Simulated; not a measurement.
# LaGe3Ir: elastic constants, part 3 of 4

Aim: for LaGe3Ir, relax the cell, tighten the relaxation for response calculations and get the elastic tensor.

DFT LDA, scalar-relativistic, plane waves, PAW. Earlier steps stand in the parts before.

### Step 4. Relaxing to 0.001 eV/Å, with the smearing for a metal

The response runs start from a cell at rest, found with their own mesh and filling of the bands.

input.yaml reads:

```yaml
crystal:
  lattice:
    - [-2.191665398, 2.191665398, 4.9805380308]
    - [2.191665398, -2.191665398, 4.9805380308]
    - [2.191665398, 2.191665398, -4.9805380308]
  atoms:
    - { symbol: La, position: [0.5791287427, 0.5791287427, 0.0] }
    - { symbol: Ge, position: [0.343174053, 0.843174053, 0.5] }
    - { symbol: Ge, position: [0.843174053, 0.343174053, 0.5] }
    - { symbol: Ge, position: [-0.0005341782, -0.0005341782, 0.0] }
    - { symbol: Ir, position: [0.2380948195, 0.2380948195, 0.0] }
basis:
  ecutwfc: 420
kpoints:
  mp_grid: { grid: [12, 12, 12] }
hamiltonian:
  xc: lda
scf:
  occupations: { method: fermi_dirac, width: 0.15 }
output:
  forces: true
  stress: true
  eigenvalues: true
relax:
  adjacent_minimum: "off"
  f_tol: 0.001
  max_steps: 60
  cell: { stress_tol: 0.01 }
```

Command:

```console
> dft run input.yaml --threads 2 --pin off --max-ram 5120MiB --backend cpu --events-out ev --progress --plain --runs-dir out
```

Standard output:

```text
Warning: RAYON_NUM_THREADS=2 ignored (pool sized by the plan → 2); use --threads N
band count auto-derived: 43 (N_el = 70.0; filled up to band 35; 42 by the electrons, moments and atoms)
Engine: dft, x86_64-unknown-linux-gnu
Pseudopotentials: kind: paw
Pseudopotential: La, paw, valence charge 11, recommended cutoff 420 eV (normal), La.paw
Pseudopotential: Ge, paw, valence charge 14, recommended cutoff 420 eV (normal), Ge.paw
Pseudopotential: Ir, paw, valence charge 17, recommended cutoff 420 eV (normal), Ir.paw
Functional definition: SPW92
  exchange = slater_x
  correlation = pw_c
Crystal: 5 atoms, lattice volume = 95.694 Å³
Basis set: ecut = 420 eV, 1897 PW (Γ)
Bands: 43, of which v1, the nominal top of the filled ones, is band 35 counted from 1 (34 counted from 0)
Symmetry: 8 space group operations
Space group: I4mm (ITA 107), of the structure as read, at distance tolerance 4.6e-5 Å
k-points: 163 of 1728 (time reversal used)
Non-local potential: La, projectors of the file, l = 0: 3, l = 1: 2, l = 2: 2, l = 3: 3
Non-local potential: Ge, projectors of the file, l = 0: 2, l = 1: 2, l = 2: 3, l = 3: 1
Non-local potential: Ir, projectors of the file, l = 0: 3, l = 1: 2, l = 2: 2, l = 3: 1
PAW form: soft (Blöchl's): semilocal exchange-correlation on the pseudo side does not see the compensation charge
PAW frozen core: La, regenerated for the run's functional, and the local potential with it (the file was generated under x = pbe(κ = 0.804, μ = 0.2195149727645171), c = pbe(β = 0.06672455060314922))
PAW frozen core: Ge, regenerated for the run's functional, and the local potential with it (the file was generated under x = pbe(κ = 0.804, μ = 0.2195149727645171), c = pbe(β = 0.06672455060314922))
PAW frozen core: Ir, regenerated for the run's functional, and the local potential with it (the file was generated under x = pbe(κ = 0.804, μ = 0.2195149727645171), c = pbe(β = 0.06672455060314922))
PAW one-centre angular grid: La, 590 points (default); XC on 64 Gauss nodes
PAW one-centre angular grid: Ge, 590 points (default); XC on 64 Gauss nodes
PAW one-centre angular grid: Ir, 590 points (default); XC on 64 Gauss nodes
Initial density: superposition of atomic densities (neutral atoms: chi_scale 0, normalization atom), corrected by the library's trained network
Initial wavefunctions: pseudopotential atomic-orbital guess
Functional: x = slater, c = lda
SCF iter   1: F=—  HF=-30390.614173 eV  |F-HF|=—  |Δ(HF+E_count)|=         —  Δρ=6.30e-3  dr2=2.15e-2  ethr=1.77e-3  ⟨swp⟩=5.4  Hψ=22343  notcnv=0
preconditioner: auto → Kerker (q_TF=auto, 2.590 Å⁻¹)  [metal: Δε(μ)=0.028 eV  Ē_g=17.522 eV  σ=0.150 eV  W_gap=0.05  n_scr=32 (ndim 8)  ℏωp=29.4 eV  f_vac=0.000  D(μ)=1.58/eV (n_scr^D=10)]
SCF iter   2: F=—  HF=-30390.609257 eV  |F-HF|=—  |Δ(HF+E_count)|=   4.92e-3  Δρ=3.41e-3  dr2=7.88e-3  ethr=3.07e-5  ⟨swp⟩=2.0  Hψ=15315  notcnv=0
SCF iter   3: F=—  HF=-30390.607611 eV  |F-HF|=—  |Δ(HF+E_count)|=   1.65e-3  Δρ=1.15e-3  dr2=1.33e-3  ethr=1.13e-5  ⟨swp⟩=3.0  Hψ=12672  notcnv=0
SCF iter   4: F=—  HF=-30390.607164 eV  |F-HF|=—  |Δ(HF+E_count)|=   4.47e-4  Δρ=3.30e-4  dr2=1.22e-4  ethr=1.91e-6  ⟨swp⟩=2.0  Hψ=11933  notcnv=0
SCF iter   5: F=—  HF=-30390.607131 eV  |F-HF|=—  |Δ(HF+E_count)|=   3.38e-5  Δρ=1.07e-4  dr2=1.27e-5  ethr=1.74e-7  ⟨swp⟩=2.0  Hψ=12287  notcnv=0
SCF iter   6: F=—  HF=-30390.607137 eV  |F-HF|=—  |Δ(HF+E_count)|=   6.49e-6  Δρ=3.88e-5  dr2=1.99e-6  ethr=1.82e-8  ⟨swp⟩=2.0  Hψ=12321  notcnv=0
SCF iter   7: F=—  HF=-30390.607137 eV  |F-HF|=—  |Δ(HF+E_count)|=   4.02e-7  Δρ=1.42e-5  dr2=3.19e-7  ethr=2.84e-9  ⟨swp⟩=2.0  Hψ=12051  notcnv=0
SCF iter   8: F=-30390.607137 eV  HF=-30390.607137 eV  |F-HF|=1.64e-8  |Δ(HF+E_count)|=   6.06e-8  Δρ=3.63e-6  dr2=1.87e-8  ethr=1.43e-10  ⟨swp⟩=6.0  Hψ=28729  notcnv=0
SCF 1 converged in 8 iterations: F = -30390.607137 eV  dr2 = 1.87e-8
relax step   1: F+E_penalty+E_count = -30390.60713659 eV  Δ(F+E_penalty+E_count) = +0.000e0 eV  max|allowed force component| = 2.787e-2 eV/Å  Δτ_max = 0.0000 Å  P = +0.069 GPa  Ω = 95.694 Å³  (8 SCF iters, dr2 threshold 1.00e-7 eV, accepted)
Crystal: 5 atoms, lattice volume = 95.771 Å³
Basis set: ecut = 420 eV, 1889 PW (Γ)
Initial density: handed on by an earlier stage of this run
Initial wavefunctions: those handed on with the density
iter 1 solved again at ethr=9.97e-7 eV; its pass at ethr=3.10e-3 eV (dr2=6.98e-4 eV) is discarded
SCF iter   1: F=—  HF=-30390.607438 eV  |F-HF|=—  |Δ(HF+E_count)|=         —  Δρ=4.50e-4  dr2=6.56e-4  ethr=9.97e-7  ⟨swp⟩=3.0  Hψ=30541  notcnv=0
preconditioner: auto → Kerker (q_TF=auto, 2.589 Å⁻¹)  [metal: Δε(μ)=0.020 eV  Ē_g=17.579 eV  σ=0.150 eV  W_gap=0.03  n_scr=32 (ndim 8)  ℏωp=29.4 eV  f_vac=0.000  D(μ)=1.59/eV (n_scr^D=10)]
SCF iter   2: F=—  HF=-30390.607347 eV  |F-HF|=—  |Δ(HF+E_count)|=   9.12e-5  Δρ=2.64e-4  dr2=2.44e-4  ethr=9.38e-7  ⟨swp⟩=1.3  Hψ=7074  notcnv=0
SCF iter   3: F=—  HF=-30390.607286 eV  |F-HF|=—  |Δ(HF+E_count)|=   6.05e-5  Δρ=1.73e-4  dr2=8.47e-5  ethr=3.48e-7  ⟨swp⟩=2.0  Hψ=9321  notcnv=0
SCF iter   4: F=—  HF=-30390.607269 eV  |F-HF|=—  |Δ(HF+E_count)|=   1.76e-5  Δρ=4.49e-5  dr2=2.36e-6  ethr=1.21e-7  ⟨swp⟩=2.0  Hψ=10457  notcnv=0
SCF iter   5: F=—  HF=-30390.607271 eV  |F-HF|=—  |Δ(HF+E_count)|=   2.43e-6  Δρ=2.17e-5  dr2=3.02e-7  ethr=3.38e-9  ⟨swp⟩=2.5  Hψ=12597  notcnv=0
SCF iter   6: F=-30390.607271 eV  HF=-30390.607271 eV  |F-HF|=2.01e-8  |Δ(HF+E_count)|=   4.06e-7  Δρ=6.55e-6  dr2=4.85e-8  ethr=6.94e-11  ⟨swp⟩=6.2  Hψ=31441  notcnv=0
SCF 2 converged in 6 iterations: F = -30390.607271 eV  dr2 = 4.85e-8
relax step   2: F+E_penalty+E_count = -30390.60727058 eV  Δ(F+E_penalty+E_count) = -1.340e-4 eV  max|allowed force component| = 1.652e-2 eV/Å  Δτ_max = 0.0071 Å  P = -0.052 GPa  Ω = 95.771 Å³  energy of the carried Pulay correction = -1.487e-5 eV  (6 SCF iters, dr2 threshold 4.86e-8 eV, accepted)
Crystal: 5 atoms, lattice volume = 95.725 Å³
iter 1 solved again at ethr=7.59e-8 eV; its pass at ethr=3.10e-3 eV (dr2=5.32e-5 eV) is discarded
SCF iter   1: F=—  HF=-30390.607316 eV  |F-HF|=—  |Δ(HF+E_count)|=         —  Δρ=1.34e-4  dr2=5.46e-5  ethr=7.59e-8  ⟨swp⟩=3.0  Hψ=30662  notcnv=0
preconditioner: auto → Kerker (q_TF=auto, 2.590 Å⁻¹)  [metal: Δε(μ)=0.015 eV  Ē_g=17.579 eV  σ=0.150 eV  W_gap=0.03  n_scr=32 (ndim 8)  ℏωp=29.4 eV  f_vac=0.000  D(μ)=1.59/eV (n_scr^D=10)]
SCF iter   2: F=—  HF=-30390.607309 eV  |F-HF|=—  |Δ(HF+E_count)|=   6.74e-6  Δρ=7.54e-5  dr2=1.91e-5  ethr=7.59e-8  ⟨swp⟩=1.8  Hψ=7452  notcnv=0
SCF iter   3: F=—  HF=-30390.607303 eV  |F-HF|=—  |Δ(HF+E_count)|=   6.13e-6  Δρ=3.88e-5  dr2=5.09e-6  ethr=2.72e-8  ⟨swp⟩=2.0  Hψ=9182  notcnv=0
SCF iter   4: F=—  HF=-30390.607311 eV  |F-HF|=—  |Δ(HF+E_count)|=   7.72e-6  Δρ=1.18e-5  dr2=1.26e-7  ethr=7.27e-9  ⟨swp⟩=2.0  Hψ=9425  notcnv=0
SCF iter   5: F=—  HF=-30390.607311 eV  |F-HF|=—  |Δ(HF+E_count)|=   1.49e-8  Δρ=4.46e-6  dr2=1.66e-8  ethr=2.44e-11  ⟨swp⟩=5.5  Hψ=28813  notcnv=0
SCF iter   6: F=-30390.607311 eV  HF=-30390.607311 eV  |F-HF|=7.28e-11  |Δ(HF+E_count)|=   1.84e-8  Δρ=1.38e-6  dr2=1.59e-9  ethr=2.37e-11  ⟨swp⟩=4.0  Hψ=23682  notcnv=0
SCF 3 converged in 6 iterations: F = -30390.607311 eV  dr2 = 1.59e-9
relax step   3: F+E_penalty+E_count = -30390.60731053 eV  Δ(F+E_penalty+E_count) = -3.995e-5 eV  max|allowed force component| = 2.421e-3 eV/Å  Δτ_max = 0.0019 Å  P = +0.003 GPa  Ω = 95.725 Å³  energy of the carried Pulay correction = -6.042e-6 eV  (6 SCF iters, dr2 threshold 1.71e-8 eV, accepted)
Crystal: 5 atoms, lattice volume = 95.726 Å³
iter 1 solved again at ethr=1.46e-9 eV; its pass at ethr=3.10e-3 eV (dr2=1.02e-6 eV) is discarded
SCF iter   1: F=—  HF=-30390.607312 eV  |F-HF|=—  |Δ(HF+E_count)|=         —  Δρ=2.17e-5  dr2=1.05e-6  ethr=1.46e-9  ⟨swp⟩=2.2  Hψ=30483  notcnv=0
preconditioner: auto → Kerker (q_TF=auto, 2.590 Å⁻¹)  [metal: Δε(μ)=0.018 eV  Ē_g=17.578 eV  σ=0.150 eV  W_gap=0.03  n_scr=32 (ndim 8)  ℏωp=29.4 eV  f_vac=0.000  D(μ)=1.59/eV (n_scr^D=10)]
SCF iter   2: F=—  HF=-30390.607312 eV  |F-HF|=—  |Δ(HF+E_count)|=   1.67e-7  Δρ=1.33e-5  dr2=4.43e-7  ethr=1.46e-9  ⟨swp⟩=1.3  Hψ=7076  notcnv=0
SCF iter   3: F=—  HF=-30390.607312 eV  |F-HF|=—  |Δ(HF+E_count)|=   1.19e-7  Δρ=6.45e-6  dr2=8.57e-8  ethr=6.33e-10  ⟨swp⟩=2.0  Hψ=9012  notcnv=0
SCF iter   4: F=—  HF=-30390.607312 eV  |F-HF|=—  |Δ(HF+E_count)|=   1.87e-8  Δρ=1.89e-6  dr2=3.60e-9  ethr=1.22e-10  ⟨swp⟩=2.0  Hψ=11821  notcnv=0
SCF iter   5: F=-30390.607312 eV  HF=-30390.607312 eV  |F-HF|=8.11e-10  |Δ(HF+E_count)|=  7.57e-10  Δρ=7.23e-7  dr2=4.25e-10  ethr=1.07e-12  ⟨swp⟩=5.0  Hψ=25216  notcnv=0
SCF 4 converged in 5 iterations: F = -30390.607312 eV  dr2 = 4.25e-10
relax step   4: F+E_penalty+E_count = -30390.60731173 eV  Δ(F+E_penalty+E_count) = -1.199e-6 eV  max|allowed force component| = 7.054e-5 eV/Å  Δτ_max = 0.0002 Å  P = +0.002 GPa  Ω = 95.726 Å³  energy of the carried Pulay correction = -6.204e-6 eV  (5 SCF iters, dr2 threshold 7.52e-10 eV, accepted)
Initial wavefunctions: pseudopotential atomic-orbital guess (no wavefunctions were taken with the density)
iter 1 solved again at ethr=1.41e-7 eV; its pass at ethr=3.10e-3 eV (dr2=9.85e-5 eV) is discarded
SCF iter   1: F=—  HF=-30390.607311 eV  |F-HF|=—  |Δ(HF+E_count)|=         —  Δρ=1.82e-6  dr2=1.16e-9  ethr=1.41e-7  ⟨swp⟩=3.8  Hψ=43525  notcnv=0
eigensolver tolerance schedule: the retry pair's looser diagonalisation over-reported the residual by 85215.85 of it (diagonalisation noise at an unbounded share of the residual, at the tolerance the schedule requests for it); recorded, not acted on — ethr = c·dr2/N_el stays at c = 1.0e-1
preconditioner: auto → Kerker (q_TF=auto, 2.590 Å⁻¹)  [metal: Δε(μ)=0.017 eV  Ē_g=17.578 eV  σ=0.150 eV  W_gap=0.03  n_scr=32 (ndim 8)  ℏωp=29.4 eV  f_vac=0.000  D(μ)=1.59/eV (n_scr^D=10)]
SCF iter   2: F=—  HF=-30390.607319 eV  |F-HF|=—  |Δ(HF+E_count)|=   8.39e-6  Δρ=1.00e-6  dr2=5.00e-10  ethr=1.65e-12  ⟨swp⟩=4.0  Hψ=20042  notcnv=0
SCF iter   3: F=—  HF=-30390.607319 eV  |F-HF|=—  |Δ(HF+E_count)|=  2.29e-10  Δρ=5.24e-7  dr2=1.20e-10  ethr=1.00e-12  ⟨swp⟩=2.0  Hψ=11676  notcnv=0
SCF iter   4: F=—  HF=-30390.607319 eV  |F-HF|=—  |Δ(HF+E_count)|=    0.00e0  Δρ=2.00e-7  dr2=3.73e-11  ethr=1.00e-12  ⟨swp⟩=1.0  Hψ=7009  notcnv=0
SCF iter   5: F=—  HF=-30390.607319 eV  |F-HF|=—  |Δ(HF+E_count)|=  3.64e-12  Δρ=5.07e-8  dr2=4.56e-12  ethr=1.00e-12  ⟨swp⟩=1.0  Hψ=7009  notcnv=0
SCF iter   6: F=-30390.607319 eV  HF=-30390.607319 eV  |F-HF|=0.00e0  |Δ(HF+E_count)|=  7.28e-12  Δρ=2.73e-8  dr2=1.22e-12  ethr=1.00e-12  ⟨swp⟩=5.6  Hψ=31075  notcnv=0
SCF 5 converged in 6 iterations: F = -30390.607319 eV  dr2 = 1.22e-12
relax step   5: F+E_penalty+E_count = -30390.60731949 eV  Δ(F+E_penalty+E_count) = -7.762e-6 eV  max|allowed force component| = 6.998e-5 eV/Å  Δτ_max = 0.0000 Å  P = +0.002 GPa  Ω = 95.726 Å³  stress off target by 2.55e-3 GPa  SCF on the basis re-selected at this cell (its energy is not comparable with the rows above)  (6 SCF iters)
basis re-selected at this cell: Δ(F+E_penalty+E_count) = -7.762e-6 eV, ΔP = -0.000 GPa vs the last step (what re-selecting the basis moved, of the pressure what is left beyond the Pulay correction that the steps carried, after the strain that the cell walked since its last selection, with what the two solves' SCF thresholds leave and, on support functions, any second-order correction that the steps lacked; it is no measure of the basis error at this ecutwfc). This SCF's stress stands 2.55e-3 GPa from its target on what of the cell is left free (relax.cell.stress_tol is 1.00e-2 GPa) and its largest allowed force component is 7.00e-5 eV/Å (relax.f_tol is 1.00e-3 eV/Å): within both
SCF converged after 6 iterations
Free energy (F): -30390.607319 eV
Harris-Foulkes:  -30390.607319 eV  (|F-HF|=0.00e0)
Internal energy: -30390.488800 eV  (E = F + TS)
E sigma→0 (E₀):  -30390.548060 eV
Entropy (-TS):   -0.118519 eV (-23.704 meV/atom)
Fermi energy:    14.537020 eV
--- Per-component energies (eV) ---
  E_band       = -475.570029
  E_kinetic    = 1158.508603
  E_local      = -8862.186184  (includes V_loc(G=0)·N_el)
  E_nonlocal   = 1444.761138
  E_hartree    = 3843.942546
  E_xc         = -635.122135
  E_vxc        = -648.832614  (∫ρ·V_xc dr)
  E_paw        = -20021.424526  (= ΣΔE_a)
  E_vpaw       = -1255.706903  (= ΣTr[D̂ρ^β])
  E_aug_tail   = 0.000875  (compensation charges beyond the density's cutoff)
  E_ewald      = -7325.428413
  E_core_change = 6.459297  (= ΣΔE_core)
  E_smearing   = -0.118519  (= −TS)
  E_closure    = 0.000000  (closes the sum)
  Σ components = -30390.607319   (vs F -30390.607319, Δ=0.00e0)
--- Forces (eV/Å), atoms counted from 1 ---
  atom   1  La     0.00000000    -0.00000000    -0.00007011
  atom   2  Ge     0.00000000    -0.00000000     0.00005513
  atom   3  Ge    -0.00000000     0.00000000     0.00005513
  atom   4  Ge    -0.00000000     0.00000000     0.00000415
  atom   5  Ir    -0.00000000    -0.00000000    -0.00004498
  max |Σ_I F_I| component: 6.83e-7 eV/Å
--- Stress (GPa, compression-positive) ---
        0.002554       0.000000      -0.000000
        0.000000       0.002554       0.000000
       -0.000000      -0.000000      -0.000521
  P = ⅓ Tr σ = 0.0015 GPa (0.015 kbar)
--- Band table (eV; the first three rows and the last of 163) ---
  k-point 0: bands = ["-77.6550", "-34.5301", "-34.5301", "-34.5094", "-18.1239", "-10.2571", "-10.2462", "-10.2176", "-10.2176", "-10.2129", "-10.1332", "-10.1262", "-10.1129", "-10.1129", "-10.1098", "-10.0477", "-10.0197", "-10.0062", "-9.9863", "-9.9863", "-1.9835", "-1.7875", "-1.7875", "2.1037", "6.9044", "6.9395", "9.4413", "9.4413", "10.4392", "11.1975", "11.6452", "11.8204", "12.9960", "12.9960", "14.5055", "14.5055", "15.8460", "15.9350", "16.4604", "16.4879", "16.4879", "16.6489", "16.6906"]
  k-point 1: bands = ["-77.6550", "-34.5302", "-34.5302", "-34.5093", "-18.1221", "-10.2563", "-10.2423", "-10.2181", "-10.2164", "-10.2141", "-10.1316", "-10.1303", "-10.1158", "-10.1133", "-10.1086", "-10.0472", "-10.0197", "-10.0073", "-9.9865", "-9.9861", "-1.9793", "-1.8176", "-1.8034", "2.2397", "6.7152", "6.9399", "9.2230", "9.5251", "10.6645", "11.4650", "11.5589", "11.7685", "13.0519", "13.1690", "13.7540", "14.3029", "16.0366", "16.0999", "16.4646", "16.4710", "16.4906", "16.6598", "16.7044"]
  k-point 2: bands = ["-77.6550", "-34.5305", "-34.5305", "-34.5091", "-18.1175", "-10.2544", "-10.2314", "-10.2213", "-10.2157", "-10.2133", "-10.1417", "-10.1269", "-10.1233", "-10.1138", "-10.1062", "-10.0461", "-10.0191", "-10.0099", "-9.9875", "-9.9859", "-1.9726", "-1.8827", "-1.8468", "2.6158", "6.3006", "6.8923", "8.9695", "9.7364", "10.8123", "11.2864", "11.7007", "12.0155", "12.7827", "13.1270", "13.5155", "14.1473", "16.0924", "16.3173", "16.4210", "16.4782", "16.5080", "16.6781", "16.7440"]
  k-point 162: bands = ["-77.6550", "-34.5301", "-34.5301", "-34.5094", "-18.1218", "-10.2589", "-10.2458", "-10.2176", "-10.2176", "-10.2125", "-10.1283", "-10.1262", "-10.1128", "-10.1128", "-10.1116", "-10.0480", "-10.0188", "-10.0083", "-9.9860", "-9.9860", "-2.1766", "-1.7973", "-1.7973", "3.0529", "5.5591", "6.6981", "9.9139", "9.9139", "9.9169", "11.6930", "11.9998", "11.9998", "12.2759", "14.2865", "15.3585", "15.3585", "15.5387", "15.8983", "16.4309", "16.4495", "16.5781", "16.5781", "16.7600"]
--- Relaxed structure (4 steps of the walk, 4 accepted, 1 SCFs on fresh bases) ---
  F+E_penalty+E_count = -30390.60731949 eV   max|allowed force component| = 6.998e-5 eV/Å   (the final SCF, on the basis selected at the relaxed cell)
  cell:  # Å, volume = 95.7260 Å³
    - [-2.193459090360211, 2.193459090360211, 4.974060321109378]
    - [2.193459090360211, -2.193459090360211, 4.974060321109378]
    - [2.193459090360211, 2.193459090360211, -4.974060321109378]
  atoms:
    - { symbol: La, position: [0.5796723548845628, 0.5796723548845628, -9.420392617741996e-34] }
    - { symbol: Ge, position: [0.34307738661780257, 0.8430773866178027, 0.5000000000000001] }
    - { symbol: Ge, position: [0.8430773866178027, 0.34307738661780257, 0.5000000000000001] }
    - { symbol: Ge, position: [-0.0009187998333490455, -0.0009187998333490455, -9.839636890651538e-34] }
    - { symbol: Ir, position: [0.23812916171318083, 0.23812916171318083, 2.6110154058930537e-34] }
```

Run time: 5.5 min. Hardware: 2 threads of Intel Xeon at 2.50GHz (Skylake/Cascade Lake), shared host; peak memory 0.8 GiB.

The steps of the relaxation:

| step | E - E(step 1) (eV/cell) | largest force component (eV/Å) | pressure (GPa) | volume (Å³) |
| --- | --- | --- | --- | --- |
| 1 | 0.0000 | 0.0279 | 0.07 | 95.69 |
| 2 | -0.0001 | 0.0165 | -0.05 | 95.77 |
| 3 | -0.0002 | 0.0024 | 0.00 | 95.73 |
| 4 | -0.0002 | 0.0001 | 0.00 | 95.73 |
| 5 | -0.0002 | 0.0001 | 0.00 | 95.73 |

Step 1 is the start. Step 5 repeats the geometry before it on a plane-wave basis chosen anew for that cell, so its energy need not be comparable with the rows above.

Lengths and angles in the start's conventional setting:

|  | before | after | change |
| --- | --- | --- | --- |
| a (Å) | 4.383 | 4.387 | +0.1 % |
| b (Å) | 4.383 | 4.387 | +0.1 % |
| c (Å) | 9.961 | 9.948 | -0.1 % |
| volume (Å³/atom) | 19.14 | 19.15 | 0.0 % |
| shortest distance (Å) | 2.377 | 2.378 | 0.0 % |
| space group (0.01 Å) | I4mm | I4mm | same |

Forces and stress were held to the start's 8 operations: a distortion of lower symmetry was not tested.

(Continued in part 4 of 4.)
